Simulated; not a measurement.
# AlGaHCl (singlet): one geometry, many settings

What do other methods and options give for AlGaHCl (singlet) at this geometry, and how long do they take?

The runs use an electronic-structure code, Gaussian basis; the settings change from run to run.

21 further runs of the same task are left out: 1 for a known fault of the program, 7 that didn't finish, 13 set aside as unsound or not needed. Runs told in other sessions of the task aren't counted.

### Step 1. The system

The geometry is a PBE0/def2-TZVP stationary point (not a proven minimum). No spin-orbit coupling is included. The filled d shell of Ga may be among the frozen orbitals whatever the setting's name suggests.

4 atoms, charge 0, spin multiplicity 1.

Atoms are counted from 1 here; the program's logs count them from 0.

Bond lengths: Al1–Ga2 2.726 Å, Al1–H4 1.642 Å, Ga2–Cl3 2.183 Å. Angles: Ga2–Al1–H4 96.0°, Al1–Ga2–Cl3 137.1°.

As a file:

```xyz
4
AlClGaH
Al    0.0000   -0.5348    2.5504
Ga    0.0000    0.4113   -0.0065
Cl    0.0000   -0.4285   -2.0213
H     0.0000    0.9378    3.2770
```

### Step 2. MP2 on UHF/cc-pVDZ

in.yaml

```yaml
crystal:
  periodic: [false, false, false]
  atoms:
    - {symbol: Al, position_ang: [0.000000, -0.534823, 2.550449]}
    - {symbol: Ga, position_ang: [0.000000, 0.411320, -0.006530]}
    - {symbol: Cl, position_ang: [0.000000, -0.428549, -2.021345]}
    - {symbol: H, position_ang: [0.000000, 0.937760, 3.277007]}
basis:
  gaussian: {orbitals: cc-pVDZ}
magnetization: {spin_polarized: true, initial_magnetization: 0}
correlation: {method: mp2, electrons: outside_noble_gas}
```

Launch:

```bash
$ dft run in.yaml --threads 1 --pin off --events-out ev --progress --plain --max-ram 2393MiB
```

The program printed:

```text
Functional definition: HF
  name "HF"
  cite "Fock, Z. Phys. 61, 126 (1930) doi:10.1007/BF01340294"
  parent pbe
  exchange = exact_x
  correlation = 0
742 factors; integrals over basis functions are off by at most 1.0e-3 eV
mean field evaluation 1: about -71435.4600 eV, gradient 1.0e1 eV
mean field evaluation 2: about -71435.4650 eV, gradient 1.0e1 eV
mean field evaluation 4: about -71436.4548 eV, gradient 9.3e-1 eV
mean field evaluation 8: about -71436.4755 eV, gradient 2.1e-3 eV
mean field evaluation 16: about -71436.5643 eV, gradient 2.1e-1 eV
mean field evaluation 32: about -71436.4656 eV, gradient 8.3e-1 eV
mean field -71436.56609788 eV, -2625.2453826535 hartree, gradient 6.4e-6 eV, S^2 0.441393; 8 other end points of the search recorded, 0 dependent functions left out
24 core orbitals not correlated: weight in the atoms' cores, before any rotation towards them, 0.986 or more for the frozen orbitals, at most 0.017 for the correlated occupied ones
reference -71436.56609788 eV, -2625.2453826535 hartree; 7, 7 occupied and 37, 37 virtual orbitals, 742 factors
second order -6.19031782 eV of doubles, -0.00000000 eV of singles
Total energy: -71442.75641570 eV, -2625.4728726374 hartree
```

Run time: 4.5 s. Hardware: 1 thread of Arm Neoverse V2, shared host.

From the report: ⟨S²⟩ of the determinant 0.441 (pure singlet: 0.00).

### Step 3. CCSDT on RHF/STO-3G

Edit in.yaml of step 2 so:

```diff
@@ -8,4 +8,6 @@
 basis:
-  gaussian: {orbitals: cc-pVDZ}
-magnetization: {spin_polarized: true, initial_magnetization: 0}
-correlation: {method: mp2, electrons: outside_noble_gas}
+  gaussian: {orbitals: STO-3G, fitting: {mean_field: def2-universal-jkfit}}
+magnetization: {spin_polarized: false}
+correlation: {method: ccsdt, electrons: outside_noble_gas}
+accuracy: high
+scf: {omitted_lower_state_checks: [cluster_reference]}
```

The command is unchanged.

The program printed, cut to the lines that bear on the results:

```text
Functional definition: HF
  name "HF"
  cite "Fock, Z. Phys. 61, 126 (1930) doi:10.1007/BF01340294"
  parent pbe
[...]
540 factors; integrals over basis functions are off by at most 1.6e-2 eV
[...]
mean field -70613.64440679 eV, -2595.0035683023 hartree, gradient 1.7e-8 eV, S^2 0.000000; 13 other end points of the search recorded, 0 dependent functions left out; unrestricted orbitals would lower it
24 core orbitals not correlated, not the lowest: weight in the atoms' cores, before any rotation towards them, 0.613 or more for the frozen orbitals, at most 0.609 for the correlated occupied ones
reference -70613.64440679 eV, -2595.0035683023 hartree; 7, 7 occupied and 6, 6 virtual orbitals, 540 factors
second order -1.62097940 eV of doubles, -0.00000000 eV of singles
cycle   1  -2.05131903 eV  change   -4.3e-1 eV  update   1.0e-1
[...]
cycle  34  -2.51735066 eV  change   1.0e-10 eV  update   1.1e-9
Total energy: -70616.16175745 eV, -2595.0960792325 hartree
Checks for a lower state left out: cluster_reference
```

Run time: 3.5 s. Hardware: 1 thread of Arm Neoverse V2, shared host.

From the report: correlation -2.5174 eV; T1 0.024; largest double amplitude 0.27.

### Step 4. CCSD on RHF/def2-SVP

in.yaml

```yaml
crystal:
  periodic: [false, false, false]
  atoms:
    - {symbol: Al, position_ang: [0.000000, -0.534823, 2.550449]}
    - {symbol: Ga, position_ang: [0.000000, 0.411320, -0.006530]}
    - {symbol: Cl, position_ang: [0.000000, -0.428549, -2.021345]}
    - {symbol: H, position_ang: [0.000000, 0.937760, 3.277007]}
basis:
  gaussian: {orbitals: def2-SVP, point_charges: [{charge: -0.50, position_ang: [2.940, 0.549, -0.549]}]}
magnetization: {spin_polarized: false}
correlation: {method: ccsd, electrons: outside_noble_gas, diis_vectors: 4}
accuracy: high
output: {forces: true}
```

Same command.

The program printed, cut to the lines that bear on the results:

```text
Functional definition: HF
  name "HF"
  cite "Fock, Z. Phys. 61, 126 (1930) doi:10.1007/BF01340294"
  parent pbe
[...]
1310 factors; integrals over basis functions are off by at most 4.3e-9 eV
[...]
mean field -71424.77654381 eV, -2624.8121245326 hartree, gradient 4.9e-8 eV, S^2 0.000000; 0 other end points of the search recorded, 0 dependent functions left out; unrestricted orbitals would lower it
24 core orbitals not correlated: weight in the atoms' cores, before any rotation towards them, 0.981 or more for the frozen orbitals, at most 0.019 for the correlated occupied ones
reference -71424.77654381 eV, -2624.8121245326 hartree; 7, 7 occupied and 42, 42 virtual orbitals, 1310 factors
second order -6.38713372 eV of doubles, -0.00000000 eV of singles
cycle   1  -7.10742936 eV  change   -7.2e-1 eV  update   9.1e-2
[...]
cycle  32  -7.46117072 eV  change  -6.2e-11 eV  update   1.5e-9
[...]
Total energy: -71432.23771453 eV, -2625.0863174992 hartree
Atom 0 at     0.000000    -0.534823     2.550449 Å, force     0.026783     0.046411     0.174875 eV/Å
Atom 1 at     0.000000     0.411320    -0.006530 Å, force     0.494416     0.034038    -0.226406 eV/Å
Atom 2 at     0.000000    -0.428549    -2.021345 Å, force    -0.116313    -0.012633    -0.078504 eV/Å
Atom 3 at     0.000000     0.937760     3.277007 Å, force    -0.012982    -0.071746    -0.030783 eV/Å
Dipole moment:     0.247456     0.246041    -0.034039 e Å
```

Wall time 8 s (1 thread of Arm Neoverse V2, shared host).

From the report: correlation -7.4612 eV; T1 0.017; largest double amplitude 0.12.

### Step 5. HF/STO-3G

in.yaml

```yaml
crystal:
  periodic: [false, false, false]
  atoms:
    - {symbol: Al, position_ang: [0.000000, -0.534823, 2.550449]}
    - {symbol: Ga, position_ang: [0.000000, 0.411320, -0.006530]}
    - {symbol: Cl, position_ang: [0.000000, -0.428549, -2.021345]}
    - {symbol: H, position_ang: [0.000000, 0.937760, 3.277007]}
basis:
  gaussian: {orbitals: STO-3G}
magnetization: {spin_polarized: false}
hamiltonian: {xc: hf}
output: {orbitals: {seedname: orbitals}}
```

Same command.

The program printed, cut to the lines that bear on the results:

```text
Functional definition: HF
  name "HF"
  cite "Fock, Z. Phys. 61, 126 (1930) doi:10.1007/BF01340294"
  parent pbe
[...]
378 factors; integrals over basis functions are off by at most 1.4e-4 eV
[...]
mean field -70613.62509754 eV, -2595.0028587003 hartree, gradient 3.3e-5 eV, S^2 0.000000; 3 other end points of the search recorded, 0 dependent functions left out
reference -70613.62509754 eV, -2595.0028587003 hartree; 31, 31 occupied and 6, 6 virtual orbitals, 378 factors
Total energy: -70613.62509754 eV, -2595.0028587003 hartree
```

Run time: 1 s. Hardware: 1 thread of Arm Neoverse V2, shared host.

### Step 6. CASSCF(6,5)/6-31G

Edit in.yaml of step 5 so:

```diff
@@ -8,5 +8,4 @@
 basis:
-  gaussian: {orbitals: STO-3G}
-magnetization: {spin_polarized: false}
-hamiltonian: {xc: hf}
-output: {orbitals: {seedname: orbitals}}
+  gaussian: {orbitals: 6-31G}
+correlation: {active_space: {window: {electrons: 6, orbitals: 5}, states: [{multiplicity: 1, weights: [0.5, 0.5, 0.5]}], root: 1}}
+output: {forces: true}
```

Same command.

The program printed, cut to the lines that bear on the results:

```text
Functional definition: HF
  name "HF"
  cite "Fock, Z. Phys. 61, 126 (1930) doi:10.1007/BF01340294"
  parent pbe
[...]
1014 factors; integrals over basis functions are off by at most 1.7e-7 eV
[...]
mean field -71426.57904302 eV, -2624.8783651570 hartree, gradient 6.0e-6 eV, S^2 0.000000; 0 other end points of the search recorded, 0 dependent functions left out
reference -71426.57904302 eV, -2624.8783651570 hartree; 31, 31 occupied and 26, 26 virtual orbitals, 1014 factors
state -71427.10444647 eV, -2624.8976733776 hartree
state -71424.97131154 eV, -2624.8192821147 hartree
state -71423.55168021 eV, -2624.7671116257 hartree
[...]
Total energy: -71424.97131154 eV, -2624.8192821147 hartree
Atom 0 at     0.000000    -0.534823     2.550449 Å, force     0.000000     1.434626    -0.886919 eV/Å
Atom 1 at     0.000000     0.411320    -0.006530 Å, force     0.000000    -0.597705     1.832761 eV/Å
Atom 2 at     0.000000    -0.428549    -2.021345 Å, force    -0.000000    -0.192036    -1.168476 eV/Å
Atom 3 at     0.000000     0.937760     3.277007 Å, force    -0.000000    -0.644885     0.222634 eV/Å
Dipole moment:    -0.000000     0.038156     0.991099 e Å
```

Wall time 7 s (1 thread of Arm Neoverse V2, shared host).

From the report: 100 determinants; active occupations (of the averaged states) 2.00, 1.94, 1.34, 0.38, 0.35.

### Step 7. HF/cc-pVDZ

Edit in.yaml of step 6 so:

```diff
@@ -8,4 +8,5 @@
 basis:
-  gaussian: {orbitals: 6-31G}
-correlation: {active_space: {window: {electrons: 6, orbitals: 5}, states: [{multiplicity: 1, weights: [0.5, 0.5, 0.5]}], root: 1}}
-output: {forces: true}
+  gaussian: {orbitals: cc-pVDZ}
+magnetization: {spin_polarized: false}
+hamiltonian: {xc: hf}
+output: {orbitals: {seedname: orbitals}}
```

Launched as before.

The program printed:

```text
Functional definition: HF
  name "HF"
  cite "Fock, Z. Phys. 61, 126 (1930) doi:10.1007/BF01340294"
  parent pbe
  exchange = exact_x
  correlation = 0
742 factors; integrals over basis functions are off by at most 1.0e-3 eV
mean field evaluation 1: about -71435.4600 eV, gradient 1.5e1 eV
mean field evaluation 2: about -71435.4650 eV, gradient 1.5e1 eV
mean field evaluation 4: about -71436.4550 eV, gradient 1.3e0 eV
mean field evaluation 8: about -71436.4755 eV, gradient 1.8e-4 eV
mean field -71436.47551152 eV, -2625.2420536661 hartree, gradient 9.0e-6 eV, S^2 0.000000; 0 other end points of the search recorded, 0 dependent functions left out
reference -71436.47551152 eV, -2625.2420536661 hartree; 31, 31 occupied and 37, 37 virtual orbitals, 742 factors
Total energy: -71436.47551152 eV, -2625.2420536661 hartree
```

Wall time 0.81 s (1 thread of Arm Neoverse V2, shared host).

### Step 8. BCCD(T) on RHF/cc-pVDZ

Edit in.yaml of step 7 so:

```diff
@@ -8,5 +8,5 @@
 basis:
-  gaussian: {orbitals: cc-pVDZ}
+  gaussian: {orbitals: cc-pVDZ, fitting: {mean_field: def2-universal-jkfit}}
 magnetization: {spin_polarized: false}
-hamiltonian: {xc: hf}
-output: {orbitals: {seedname: orbitals}}
+correlation: {method: bccd_t, electrons: outside_noble_gas, diis_vectors: 12}
+output: {forces: true}
```

The command is unchanged.

The program printed, cut to the lines that bear on the results:

```text
Functional definition: HF
  name "HF"
  cite "Fock, Z. Phys. 61, 126 (1930) doi:10.1007/BF01340294"
  parent pbe
[...]
540 factors; integrals over basis functions are off by at most 4.3e-1 eV
[...]
mean field -71436.47320456 eV, -2625.2419688869 hartree, gradient 2.3e-6 eV, S^2 0.000000; 0 other end points of the search recorded, 0 dependent functions left out; unrestricted orbitals would lower it
24 core orbitals not correlated: weight in the atoms' cores, before any rotation towards them, 0.985 or more for the frozen orbitals, at most 0.017 for the correlated occupied ones
reference -71436.47320456 eV, -2625.2419688869 hartree; 7, 7 occupied and 37, 37 virtual orbitals, 540 factors
second order -6.51137037 eV of doubles, -0.00000000 eV of singles
cycle   1  -7.26795159 eV  change   -7.6e-1 eV  update   9.3e-2
[...]
cycle  13  -7.60286258 eV  change   -2.1e-6 eV  update   2.1e-6
perturbative correction -0.23130963 eV, -0.0085004720 hartree
[...]
Total energy: -71444.30737676 eV, -2625.5298694052 hartree
Atom 0 at     0.000000    -0.534823     2.550449 Å, force     0.000000    -0.075213     0.209582 eV/Å
Atom 1 at     0.000000     0.411320    -0.006530 Å, force    -0.000000     0.219958     0.105769 eV/Å
Atom 2 at     0.000000    -0.428549    -2.021345 Å, force     0.000000    -0.145192    -0.341060 eV/Å
Atom 3 at     0.000000     0.937760     3.277007 Å, force    -0.000000     0.000447     0.025708 eV/Å
Dipole moment:     0.000000     0.126378     0.243911 e Å
```

It took 3.1 s on 1 thread of Arm Neoverse V2, shared host.

From the report: correlation -7.8342 eV; largest double amplitude 0.15.

### Step 9. CCSD/cc-pVDZ

in.yaml

```yaml
crystal:
  periodic: [false, false, false]
  atoms:
    - {symbol: Al, position_ang: [0.000000, -0.534823, 2.550449]}
    - {symbol: Ga, position_ang: [0.000000, 0.411320, -0.006530]}
    - {symbol: Cl, position_ang: [0.000000, -0.428549, -2.021345]}
    - {symbol: H, position_ang: [0.000000, 0.937760, 3.277007]}
basis:
  gaussian: {orbitals: cc-pVDZ}
magnetization: {spin_polarized: true, initial_magnetization: 0}
hamiltonian: {xc: {name: r2SCAN}}
correlation: {method: ccsd, electrons: valence}
output: {forces: true}
```

Same command.

The program printed, cut to the lines that bear on the results:

```text
Functional definition: r2SCAN
  name "r2SCAN"
  cite "Furness, Kaplan, Ning, Perdew & Sun, J. Phys. Chem. Lett. 11, 8208 (2020) doi:10.1021/acs.jpclett.0c02405"
  cite "Furness, Kaplan, Ning, Perdew & Sun, J. Phys. Chem. Lett. 11, 9248 (2020) doi:10.1021/acs.jpclett.0c03077"
  parent r2scan
[...]
742 factors; integrals over basis functions are off by at most 1.0e-3 eV
[...]
mean field -71511.45039161 eV, -2627.9973296896 hartree, gradient 3.0e-6 eV, S^2 0.000000; 8 other end points of the search recorded, 0 dependent functions left out
19 core orbitals not correlated: weight in the atoms' cores, before any rotation towards them, 1.000 or more for the frozen orbitals, at most 0.000 for the correlated occupied ones
reference -71435.77213001 eV, -2625.2162048723 hartree; 12, 12 occupied and 37, 37 virtual orbitals, 742 factors
second order -7.51002357 eV of doubles, -0.51659454 eV of singles
cycle   1  -8.31042436 eV  change   -3.0e-1 eV  update   1.0e-1
[...]
cycle  17  -8.71413969 eV  change    1.8e-8 eV  update   4.5e-8
[...]
Total energy: -71444.48626969 eV, -2625.5364435991 hartree
Atom 0 at     0.000000    -0.534823     2.550449 Å, force    -0.000000    -0.064794     0.234716 eV/Å
Atom 1 at     0.000000     0.411320    -0.006530 Å, force     0.000000     0.186734     0.010722 eV/Å
Atom 2 at     0.000000    -0.428549    -2.021345 Å, force    -0.000000    -0.106993    -0.257703 eV/Å
Atom 3 at     0.000000     0.937760     3.277007 Å, force    -0.000000    -0.014946     0.012265 eV/Å
Dipole moment:     0.000000     0.141513     0.269190 e Å
```

Wall time 52 s (1 thread of Arm Neoverse V2, shared host); peak memory 0.28 GiB.

From the report: ⟨S²⟩ of the determinant 0.000 (pure singlet: 0.00); correlation -8.7141 eV; T1 0.018; largest double amplitude 0.15. The orbitals are Kohn-Sham ones, so correlation energy and T1 don't compare with those on Hartree-Fock orbitals.

### Step 10. All runs side by side

Where basis and cores are those of an earlier RCCSDT(Q)/cc-pVDZ run (-71444.3629 eV), and the records show the same count of frozen orbitals and kind of state, the miss against it is given; a blank cell means that this couldn't be shown.

| level | correlated | functions | energy (eV) | from RCCSDT(Q) (meV) | time |
| --- | --- | --- | --- | --- | --- |
| MP2 on UHF/cc-pVDZ | outside noble gas | 68 | -71442.7564 | 1606.5 | 4.5 s |
| CCSDT on RHF/STO-3G | outside noble gas | 37 | -70616.1618 |  | 3.5 s |
| CCSD on RHF/def2-SVP (beside a point charge) | outside noble gas | 73 | -71432.2377 |  | 8 s |
| HF/STO-3G |  | 37 | -70613.6251 |  | 1 s |
| CASSCF(6,5)/6-31G (excited root 1 of an average) |  | 57 | -71424.9713 |  | 7 s |
| HF/cc-pVDZ |  | 68 | -71436.4755 | 7887.4 | 0.81 s |
| BCCD(T) on RHF/cc-pVDZ | outside noble gas | 68 | -71444.3074 | 55.6 | 3.1 s |
| CCSD/cc-pVDZ (on r2SCAN orbitals) | valence | 68 | -71444.4863 |  | 52 s |

### Step 11. Summary of results

| quantity | value |
| --- | --- |
| runs | 8 |
| quickest | HF/cc-pVDZ, 0.81 s |
| slowest | CCSD/cc-pVDZ (on r2SCAN orbitals), 52 s |

In words: Total energies in different bases, with other cores or another treatment of relativity can't be set against each other. «valence» and «outside noble gas» are the program's key words; the logs give how many orbitals each freezes, and for Ga to Kr the 3d shell needn't follow the word's plain sense. CCSD/cc-pVDZ (on r2SCAN orbitals) took 64 times as long as HF/cc-pVDZ; the jobs differ in more than the method. Among the correlated runs with a miss given, it spans +56 to +1607 meV. Hartree-Fock, CASSCF and CASCI lack dynamic correlation by design.
